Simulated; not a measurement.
# C₅H₁₆BNSi: a spread of methods and bases

How do the results and run time of C₅H₁₆BNSi respond when the settings are drawn wide?

Method: the settings change from run to run; program: unnamed code, Gaussian basis.

## (1) The molecule

The geometry comes from an earlier relaxation with PBE0-D4 in a triple-zeta def2 set; it is a stationary point, not always the lowest conformer.

SMILES `BN(C(C)C)[SiH](C)C`, 24 atoms, charge 0, spin multiplicity 1.

Atoms are counted from 1 here; the program's logs count them from 0.

Bond lengths: B1–N2 1.395 Å, B1–H9 1.198 Å, B1–H10 1.200 Å, N2–C3 1.477 Å, N2–Si6 1.758 Å, C3–C4 1.519 Å, C3–C5 1.519 Å, C3–H11 1.098 Å, C4–H12 1.092 Å, C4–H13 1.092 Å, C4–H14 1.093 Å, C5–H15 1.093 Å, C5–H16 1.092 Å, C5–H17 1.092 Å, Si6–C7 1.869 Å, Si6–C8 1.869 Å, Si6–H18 1.484 Å, C7–H19 1.093 Å and more. Angles: N2–B1–H9 119.1°, N2–B1–H10 120.7°, H9–B1–H10 120.2°, B1–N2–C3 121.8°, B1–N2–Si6 122.3°, C3–N2–Si6 115.9°, N2–C3–C4 111.3°, N2–C3–C5 111.3°, N2–C3–H11 107.2°, C4–C3–C5 112.1°, C4–C3–H11 107.3°, C5–C3–H11 107.3°, C3–C4–H12 110.5°, C3–C4–H13 110.8°, C3–C4–H14 110.6°, H12–C4–H13 108.2°, H12–C4–H14 108.3°, H13–C4–H14 108.4° and more.

## (2) B2PLYP/def2-TZVP

Set apart from the defaults: unrestricted orbitals, atoms shaken by 0.03 Å, density fitting with def2-universal-jkfit.

Contents of in.yaml:

```yaml
crystal:
  periodic: [false, false, false]
  atoms:
    - {symbol: B, position_ang: [1.214572, -0.627597, 1.782998]}
    - {symbol: N, position_ang: [0.420432, -0.140887, 0.608780]}
    - {symbol: C, position_ang: [-0.172387, -1.056711, -0.302417]}
    - {symbol: C, position_ang: [0.981780, -1.776688, -1.001585]}
    - {symbol: C, position_ang: [-1.158898, -1.947053, 0.282686]}
    - {symbol: Si, position_ang: [0.103615, 1.625122, 0.368021]}
    - {symbol: C, position_ang: [0.857562, 2.095465, -1.249449]}
    - {symbol: C, position_ang: [-1.721667, 1.922580, 0.371575]}
    - {symbol: H, position_ang: [1.615024, 0.249480, 2.518515]}
    - {symbol: H, position_ang: [1.312550, -1.768985, 1.925770]}
    - {symbol: H, position_ang: [-0.664297, -0.446811, -1.064020]}
    - {symbol: H, position_ang: [1.511080, -2.489564, -0.338744]}
    - {symbol: H, position_ang: [1.657018, -1.203695, -1.537694]}
    - {symbol: H, position_ang: [0.488403, -2.466912, -1.807493]}
    - {symbol: H, position_ang: [-1.649539, -2.591067, -0.448482]}
    - {symbol: H, position_ang: [-1.961329, -1.393546, 0.789840]}
    - {symbol: H, position_ang: [-0.662115, -2.608423, 1.019720]}
    - {symbol: H, position_ang: [0.742547, 2.296019, 1.507127]}
    - {symbol: H, position_ang: [0.726112, 3.132358, -1.426075]}
    - {symbol: H, position_ang: [0.505777, 1.492519, -2.123871]}
    - {symbol: H, position_ang: [2.019642, 1.946393, -1.251031]}
    - {symbol: H, position_ang: [-2.210513, 1.343338, -0.463269]}
    - {symbol: H, position_ang: [-2.140472, 1.617662, 1.330186]}
    - {symbol: H, position_ang: [-1.857675, 2.933782, 0.197761]}
basis:
  gaussian: {orbitals: def2-TZVP, fitting: {mean_field: def2-universal-jkfit}}
magnetization: {spin_polarized: true, initial_magnetization: 0}
hamiltonian: {xc: {name: B2PLYP}}
output: {forces: true}
```

Started as:

```
$ dft run in.yaml --threads 4 --pin off --events-out ev --progress --plain --max-ram 66560MiB --backend cuda --devices 0, --max-vram 37GiB
```

Standard output, shortened:

```text
Functional definition: B2PLYP
  name "B2PLYP"
  cite "Grimme, J. Chem. Phys. 124, 034108 (2006) doi:10.1063/1.2148954"
  cite "Becke, Phys. Rev. A 38, 3098 (1988) doi:10.1103/PhysRevA.38.3098"
  cite "Lee, Yang & Parr, Phys. Rev. B 37, 785 (1988) doi:10.1103/PhysRevB.37.785"
[...]
943 factors; integrals over basis functions are off by at most 4.9e-1 eV
[...]
mean field -15472.02006124 eV, -568.5862499388 hartree, gradient 1.7e-6 eV, S^2 0.000000; 0 other end points of the search recorded, 0 dependent functions left out
12 core orbitals not correlated: weight in the atoms' cores, before any rotation towards them, 1.000 or more for the frozen orbitals, at most 0.000 for the correlated occupied ones
reference -15472.02030183 eV, -568.5862587801 hartree; 24, 24 occupied and 314, 314 virtual orbitals, 943 factors
second order -42.67476978 eV of doubles, -0.00000000 eV of singles
[...]
Total energy: -15483.54248967 eV, -569.0096913733 hartree
Atom 0 at     1.214572    -0.627597     1.782998 Å, force    -1.875538     2.486605    -2.135636 eV/Å
Atom 1 at     0.420432    -0.140887     0.608780 Å, force     1.724716     1.285921     4.001309 eV/Å
Atom 2 at    -0.172387    -1.056711    -0.302417 Å, force     1.757215     0.907207    -2.200160 eV/Å
Atom 3 at     0.981780    -1.776688    -1.001585 Å, force    -2.645040    -3.979150    -0.958334 eV/Å
[...]
Atom 8 at     1.615024     0.249480     2.518515 Å, force     0.047490    -0.613256    -0.208930 eV/Å
Atom 9 at     1.312550    -1.768985     1.925770 Å, force     0.327666    -0.833794     0.299568 eV/Å
Atom 10 at    -0.664297    -0.446811    -1.064020 Å, force    -0.152808    -0.104571    -0.289868 eV/Å
Atom 11 at     1.511080    -2.489564    -0.338744 Å, force    -0.226538     0.624982    -0.140655 eV/Å
Atom 12 at     1.657018    -1.203695    -1.537694 Å, force     1.255735     1.572037    -0.643288 eV/Å
Atom 13 at     0.488403    -2.466912    -1.807493 Å, force     0.888275     0.955478     1.171604 eV/Å
Atom 14 at    -1.649539    -2.591067    -0.448482 Å, force     0.131349     0.010574    -0.144967 eV/Å
Atom 15 at    -1.961329    -1.393546     0.789840 Å, force     0.282528    -0.082638    -0.002548 eV/Å
Atom 16 at    -0.662115    -2.608423     1.019720 Å, force    -0.429385     0.264053    -0.222203 eV/Å
Atom 17 at     0.742547     2.296019     1.507127 Å, force     0.082767     0.217268     0.018274 eV/Å
Atom 18 at     0.726112     3.132358    -1.426075 Å, force    -0.320814     1.091924    -0.486173 eV/Å
Atom 19 at     0.505777     1.492519    -2.123871 Å, force     0.025992     0.611604     0.714891 eV/Å
Atom 20 at     2.019642     1.946393    -1.251031 Å, force    -2.026949     0.162406     0.228830 eV/Å
Atom 21 at    -2.210513     1.343338    -0.463269 Å, force     0.351380     0.584827     0.884461 eV/Å
Atom 22 at    -2.140472     1.617662     1.330186 Å, force    -0.162520     0.112102    -0.083851 eV/Å
Atom 23 at    -1.857675     2.933782     0.197761 Å, force    -0.668357     2.133924    -0.258440 eV/Å
Dipole moment:    -0.220663     0.128664    -0.316504 e Å
```

Wall time 6.5 s (1 × H100 (card shared with other runs) with 4 threads of AMD EPYC 7R13, shared host); peak host memory 1.6 GiB.

Largest force 4.873 eV/Å, dipole 1.95 D, ⟨S²⟩ 0.000.

## (3) rPW86-PBE/aug-cc-pVDZ

Options: a point charge of -1.00 e beside it.

Contents of in.yaml:

```yaml
crystal:
  periodic: [false, false, false]
  atoms:
    - {symbol: B, position_ang: [1.157181, -0.588884, 1.777280]}
    - {symbol: N, position_ang: [0.430126, -0.136144, 0.676647]}
    - {symbol: C, position_ang: [-0.134066, -1.067819, -0.320590]}
    - {symbol: C, position_ang: [0.961189, -1.839615, -1.036967]}
    - {symbol: C, position_ang: [-1.166739, -1.988985, 0.306769]}
    - {symbol: Si, position_ang: [0.130188, 1.571326, 0.387508]}
    - {symbol: C, position_ang: [0.884847, 2.084318, -1.244021]}
    - {symbol: C, position_ang: [-1.709373, 1.903943, 0.376982]}
    - {symbol: H, position_ang: [1.593075, 0.210114, 2.555792]}
    - {symbol: H, position_ang: [1.346441, -1.761628, 1.946572]}
    - {symbol: H, position_ang: [-0.652970, -0.462071, -1.075073]}
    - {symbol: H, position_ang: [1.506225, -2.471698, -0.332633]}
    - {symbol: H, position_ang: [1.673862, -1.157219, -1.504842]}
    - {symbol: H, position_ang: [0.535729, -2.480083, -1.813407]}
    - {symbol: H, position_ang: [-1.620603, -2.631468, -0.451715]}
    - {symbol: H, position_ang: [-1.958650, -1.412232, 0.789150]}
    - {symbol: H, position_ang: [-0.701285, -2.626661, 1.061380]}
    - {symbol: H, position_ang: [0.772197, 2.317644, 1.498399]}
    - {symbol: H, position_ang: [0.705282, 3.147019, -1.428833]}
    - {symbol: H, position_ang: [0.459745, 1.527404, -2.083281]}
    - {symbol: H, position_ang: [1.965000, 1.920678, -1.240590]}
    - {symbol: H, position_ang: [-2.220928, 1.345987, -0.411793]}
    - {symbol: H, position_ang: [-2.159398, 1.628959, 1.333730]}
    - {symbol: H, position_ang: [-1.902076, 2.966814, 0.206834]}
basis:
  gaussian: {orbitals: aug-cc-pVDZ, point_charges: [{charge: -1.00, position_ang: [5.853, -0.190, 0.028]}]}
hamiltonian: {xc: {name: rPW86-PBE}}
```

The command is unchanged.

Standard output:

```text
Functional definition: rPW86-PBE
  name "rPW86-PBE"
  cite "Murray, Lee & Langreth, J. Chem. Theory Comput. 5, 2754 (2009) doi:10.1021/ct900365q"
  cite "Perdew, Burke & Ernzerhof, Phys. Rev. Lett. 77, 3865 (1996) doi:10.1103/PhysRevLett.77.3865"
  parent pbe
  exchange = rpw86_x
  correlation = pbe_c
2964 factors; their error is unknown
mean field evaluation 1: about -15479.4295 eV, gradient 1.3e2 eV
mean field evaluation 2: about -15327.0330 eV, gradient 2.5e2 eV
mean field evaluation 4: about -15516.3726 eV, gradient 3.0e1 eV
mean field evaluation 8: about -15518.3958 eV, gradient 1.6e-1 eV
mean field evaluation 16: about -15518.2897 eV, gradient 5.0e-4 eV
mean field -15518.28967427 eV, -570.2866268550 hartree, gradient 2.8e-5 eV, S^2 0.000000; 0 other end points of the search recorded, 0 dependent functions left out
reference -15518.29002895 eV, -570.2866398890 hartree; 36, 36 occupied and 296, 296 virtual orbitals, 2964 factors
Total energy: -15518.29002895 eV, -570.2866398890 hartree
```

It took 3.4 s on 1 × H100 (card shared with other runs) with 4 threads of AMD EPYC 7R13, shared host; peak host memory 0.98 GiB.

## (4) r2SCANh/6-31G

Set apart from the defaults: relativity set to scalar.

in.yaml, as its differences from that of step 3:

```diff
@@ -28,3 +28,3 @@
 basis:
-  gaussian: {orbitals: aug-cc-pVDZ, point_charges: [{charge: -1.00, position_ang: [5.853, -0.190, 0.028]}]}
-hamiltonian: {xc: {name: rPW86-PBE}}
+  gaussian: {orbitals: 6-31G}
+hamiltonian: {xc: {name: r2SCANh}, pseudopotentials: {relativity: scalar}}
```

Started as:

```
$ dft run in.yaml --threads 4 --pin off --events-out ev --progress --plain --max-ram 66560MiB --backend cpu
```

Standard output, shortened:

```text
Functional definition: r2SCANh
  name "r2SCANh"
  cite "Bursch, Neugebauer, Ehlert & Grimme, J. Chem. Phys. 156, 134105 (2022) doi:10.1063/5.0086040"
  cite "Furness, Kaplan, Ning, Perdew & Sun, J. Phys. Chem. Lett. 11, 8208 (2020) doi:10.1021/acs.jpclett.0c02405"
  cite "Furness, Kaplan, Ning, Perdew & Sun, J. Phys. Chem. Lett. 11, 9248 (2020) doi:10.1021/acs.jpclett.0c03077"
  parent r2scan
[...]
1548 factors; integrals over basis functions are off by at most 2.1e-4 eV
[...]
mean field -15500.53279775 eV, -569.6340736789 hartree, gradient 8.5e-5 eV, S^2 0.000000; 0 other end points of the search recorded, 0 dependent functions left out
reference -15500.53280716 eV, -569.6340740247 hartree; 36, 36 occupied and 72, 72 virtual orbitals, 1548 factors
Total energy: -15500.53280716 eV, -569.6340740247 hartree
Relativity: scalar
```

It took 3.3 s on 4 threads of AMD EPYC 7R13, shared host; peak memory 0.38 GiB.

## (5) BLYP/cc-pVTZ

Options: unrestricted orbitals, a grid of angular degree 23, D3(BJ) dispersion.

in.yaml, as its differences from that of step 4:

```diff
@@ -28,3 +28,5 @@
 basis:
-  gaussian: {orbitals: 6-31G}
-hamiltonian: {xc: {name: r2SCANh}, pseudopotentials: {relativity: scalar}}
+  gaussian: {orbitals: cc-pVTZ, final_grid: {core_spheres: 8, valence_spheres: 7, degree: 23}}
+magnetization: {spin_polarized: true, initial_magnetization: 0}
+hamiltonian: {xc: {name: BLYP}, dispersion: d3bj}
+output: {forces: true}
```

Started as:

```
$ dft run in.yaml --threads 4 --pin off --events-out ev --progress --plain --max-ram 66560MiB --backend cuda --devices 0, --max-vram 37GiB
```

Standard output, shortened:

```text
Functional definition: BLYP
  name "BLYP"
  cite "Becke, Phys. Rev. A 38, 3098 (1988) doi:10.1103/PhysRevA.38.3098"
  cite "Lee, Yang & Parr, Phys. Rev. B 37, 785 (1988) doi:10.1103/PhysRevB.37.785"
[...]
2442 factors; their error is unknown
[...]
mean field -15490.47259115 eV, -569.2643679055 hartree, gradient 1.2e-5 eV, S^2 0.000000; 0 other end points of the search recorded, 0 dependent functions left out
[...]
reference -15490.47296818 eV, -569.2643817611 hartree; 36, 36 occupied and 432, 432 virtual orbitals, 2442 factors
Total energy: -15491.81420125 eV, -569.3136711673 hartree
Atom 0 at     1.157181    -0.588884     1.777280 Å, force     0.255309    -0.156065     0.386322 eV/Å
Atom 1 at     0.430126    -0.136144     0.676647 Å, force     0.165415     0.007282     0.264053 eV/Å
Atom 2 at    -0.134066    -1.067819    -0.320590 Å, force    -0.223041    -0.000865    -0.354691 eV/Å
[...]
Atom 14 at    -1.620603    -2.631468    -0.451715 Å, force    -0.075049    -0.085442    -0.089909 eV/Å
Atom 15 at    -1.958650    -1.412232     0.789150 Å, force    -0.106806     0.058462     0.066113 eV/Å
Atom 16 at    -0.701285    -2.626661     1.061380 Å, force     0.018769    -0.091454     0.095457 eV/Å
Atom 17 at     0.772197     2.317644     1.498399 Å, force     0.027238     0.052171     0.049294 eV/Å
Atom 18 at     0.705282     3.147019    -1.428833 Å, force    -0.016365     0.135517    -0.040169 eV/Å
Atom 19 at     0.459745     1.527404    -2.083281 Å, force    -0.041006    -0.059216    -0.111790 eV/Å
Atom 20 at     1.965000     1.920678    -1.240590 Å, force     0.133439    -0.014701    -0.022586 eV/Å
Atom 21 at    -2.220928     1.345987    -0.411793 Å, force    -0.076692    -0.061442    -0.089622 eV/Å
Atom 22 at    -2.159398     1.628959     1.333730 Å, force    -0.076646    -0.029103     0.109001 eV/Å
Atom 23 at    -1.902076     2.966814     0.206834 Å, force    -0.042619     0.133484    -0.022992 eV/Å
Dipole moment:    -0.259198     0.055671    -0.405421 e Å
```

It took 4.7 s on 1 × H100 (card shared with other runs) with 4 threads of AMD EPYC 7R13, shared host; peak host memory 1.1 GiB.

Largest force 0.489 eV/Å, dipole 2.33 D, ⟨S²⟩ 0.000.

## (6) wB97M-V/6-31G

Options: multiplicity 3, finite nuclei.

in.yaml, as its differences from that of step 5:

```diff
@@ -28,5 +28,4 @@
 basis:
-  gaussian: {orbitals: cc-pVTZ, final_grid: {core_spheres: 8, valence_spheres: 7, degree: 23}}
-magnetization: {spin_polarized: true, initial_magnetization: 0}
-hamiltonian: {xc: {name: BLYP}, dispersion: d3bj}
-output: {forces: true}
+  gaussian: {orbitals: 6-31G, nuclear_model: gaussian}
+magnetization: {spin_polarized: true, initial_magnetization: 2}
+hamiltonian: {xc: {name: wB97M-V}}
```

Started as:

```
$ dft run in.yaml --threads 4 --pin off --events-out ev --progress --plain --max-ram 66560MiB --backend cpu
```

Standard output, shortened:

```text
Functional definition: wB97M-V
  name "wB97M-V"
  cite "Mardirossian & Head-Gordon, J. Chem. Phys. 144, 214110 (2016) doi:10.1063/1.4952647"
  cite "Becke, J. Chem. Phys. 107, 8554 (1997) doi:10.1063/1.475007"
  cite "Vydrov & Van Voorhis, J. Chem. Phys. 133, 244103 (2010) doi:10.1063/1.3521275"
  # Of w^i u^j: cxij and so on, Table III.
[...]
  gx(w, u) = 1 - cx + cx01*u + cx10*w
  gss(w, u) = css00 + css04*u^4 + css10*w + css20*w^2 + css43*w^4*u^3
  gos(w, u) = cos00 + cos10*w + (cos20 + cos21*u)*w^2 + (cos60 + cos61*u)*w^6
[...]
      + integral(e_c_pw_mod_opposite_spin*gos(b97_w_opposite, b97_u_opposite)) + vv10(b, c)
1545 factors; integrals over basis functions are off by at most 2.1e-4 eV
535 factors; integrals over basis functions are off by at most 3.6e-6 eV
[...]
mean field -15477.88591341 eV, -568.8018160298 hartree, gradient 1.9e-5 eV, S^2 2.005240; 2 other end points of the search recorded, 0 dependent functions left out
reference -15477.88595881 eV, -568.8018176985 hartree; 37, 35 occupied and 71, 73 virtual orbitals, 1545 factors
Total energy: -15477.88595881 eV, -568.8018176985 hartree
```

Wall time 22 s (4 threads of AMD EPYC 7R13, shared host); peak memory 0.93 GiB.

⟨S²⟩ 2.005.

## (7) B2GP-PLYP/def2-SVPD

Options: coordinates scaled by 1.12.

Contents of in.yaml:

```yaml
crystal:
  periodic: [false, false, false]
  atoms:
    - {symbol: B, position_ang: [1.296043, -0.659550, 1.990553]}
    - {symbol: N, position_ang: [0.481741, -0.152481, 0.757845]}
    - {symbol: C, position_ang: [-0.150154, -1.195957, -0.359060]}
    - {symbol: C, position_ang: [1.076532, -2.060368, -1.161403]}
    - {symbol: C, position_ang: [-1.306748, -2.227663, 0.343582]}
    - {symbol: Si, position_ang: [0.145810, 1.759885, 0.434008]}
    - {symbol: C, position_ang: [0.991028, 2.334436, -1.393303]}
    - {symbol: C, position_ang: [-1.914498, 2.132416, 0.422220]}
    - {symbol: H, position_ang: [1.784245, 0.235328, 2.862488]}
    - {symbol: H, position_ang: [1.508014, -1.973023, 2.180161]}
    - {symbol: H, position_ang: [-0.731326, -0.517520, -1.204082]}
    - {symbol: H, position_ang: [1.686972, -2.768302, -0.372549]}
    - {symbol: H, position_ang: [1.874725, -1.296085, -1.685423]}
    - {symbol: H, position_ang: [0.600017, -2.777692, -2.031016]}
    - {symbol: H, position_ang: [-1.815075, -2.947244, -0.505920]}
    - {symbol: H, position_ang: [-2.193688, -1.581700, 0.883848]}
    - {symbol: H, position_ang: [-0.785440, -2.941860, 1.188746]}
    - {symbol: H, position_ang: [0.864860, 2.595761, 1.678207]}
    - {symbol: H, position_ang: [0.789916, 3.524662, -1.600292]}
    - {symbol: H, position_ang: [0.514915, 1.710692, -2.333274]}
    - {symbol: H, position_ang: [2.200800, 2.151159, -1.389461]}
    - {symbol: H, position_ang: [-2.487439, 1.507506, -0.461209]}
    - {symbol: H, position_ang: [-2.418526, 1.824434, 1.493778]}
    - {symbol: H, position_ang: [-2.130325, 3.322831, 0.231654]}
basis:
  gaussian: {orbitals: def2-SVPD}
hamiltonian: {xc: {name: B2GP-PLYP}}
output: {forces: true}
```

Started as:

```
$ dft run in.yaml --threads 4 --pin off --events-out ev --progress --plain --max-ram 66560MiB --backend cuda --devices 0, --max-vram 37GiB
```

Standard output, shortened:

```text
Functional definition: B2GP-PLYP
  name "B2GP-PLYP"
  cite "Karton, Tarnopolsky, Lamère, Schatz & Martin, J. Phys. Chem. A 112, 12868 (2008) doi:10.1021/jp801805p"
  cite "Becke, Phys. Rev. A 38, 3098 (1988) doi:10.1103/PhysRevA.38.3098"
  cite "Lee, Yang & Parr, Phys. Rev. B 37, 785 (1988) doi:10.1103/PhysRevB.37.785"
[...]
2917 factors; integrals over basis functions are off by at most 1.1e-3 eV
[...]
mean field -15449.91929962 eV, -567.7740619295 hartree, gradient 4.8e-6 eV, S^2 0.000000; 0 other end points of the search recorded, 0 dependent functions left out
12 core orbitals not correlated: weight in the atoms' cores, before any rotation towards them, 1.000 or more for the frozen orbitals, at most 0.000 for the correlated occupied ones
reference -15449.91950670 eV, -567.7740695397 hartree; 24, 24 occupied and 256, 256 virtual orbitals, 2917 factors
[...]
Atom 14 at    -1.815075    -2.947244    -0.505920 Å, force     1.359304     1.872976     2.054305 eV/Å
Atom 15 at    -2.193688    -1.581700     0.883848 Å, force     2.327418    -1.547741    -1.420635 eV/Å
Atom 16 at    -0.785440    -2.941860     1.188746 Å, force    -1.256799     1.861503    -2.177357 eV/Å
Atom 17 at     0.864860     2.595761     1.678207 Å, force    -1.008445    -1.230114    -1.751903 eV/Å
Atom 18 at     0.789916     3.524662    -1.600292 Å, force     0.478302    -2.965575     0.560180 eV/Å
Atom 19 at     0.514915     1.710692    -2.333274 Å, force     1.171731     1.534698     2.396256 eV/Å
Atom 20 at     2.200800     2.151159    -1.389461 Å, force    -3.050009     0.437799     0.033493 eV/Å
Atom 21 at    -2.487439     1.507506    -0.461209 Å, force     1.484519     1.542322     2.210865 eV/Å
Atom 22 at    -2.418526     1.824434     1.493778 Å, force     1.312223     0.754825    -2.684005 eV/Å
Atom 23 at    -2.130325     3.322831     0.231654 Å, force     0.587302    -2.961094     0.473836 eV/Å
Dipole moment:    -0.229879     0.067814    -0.357374 e Å
```

Wall time 4.9 s (1 × H100 (card shared with other runs) with 4 threads of AMD EPYC 7R13, shared host); peak host memory 2.1 GiB.

Largest force 3.162 eV/Å, dipole 2.07 D.

(Continued in part 2 of 2.)
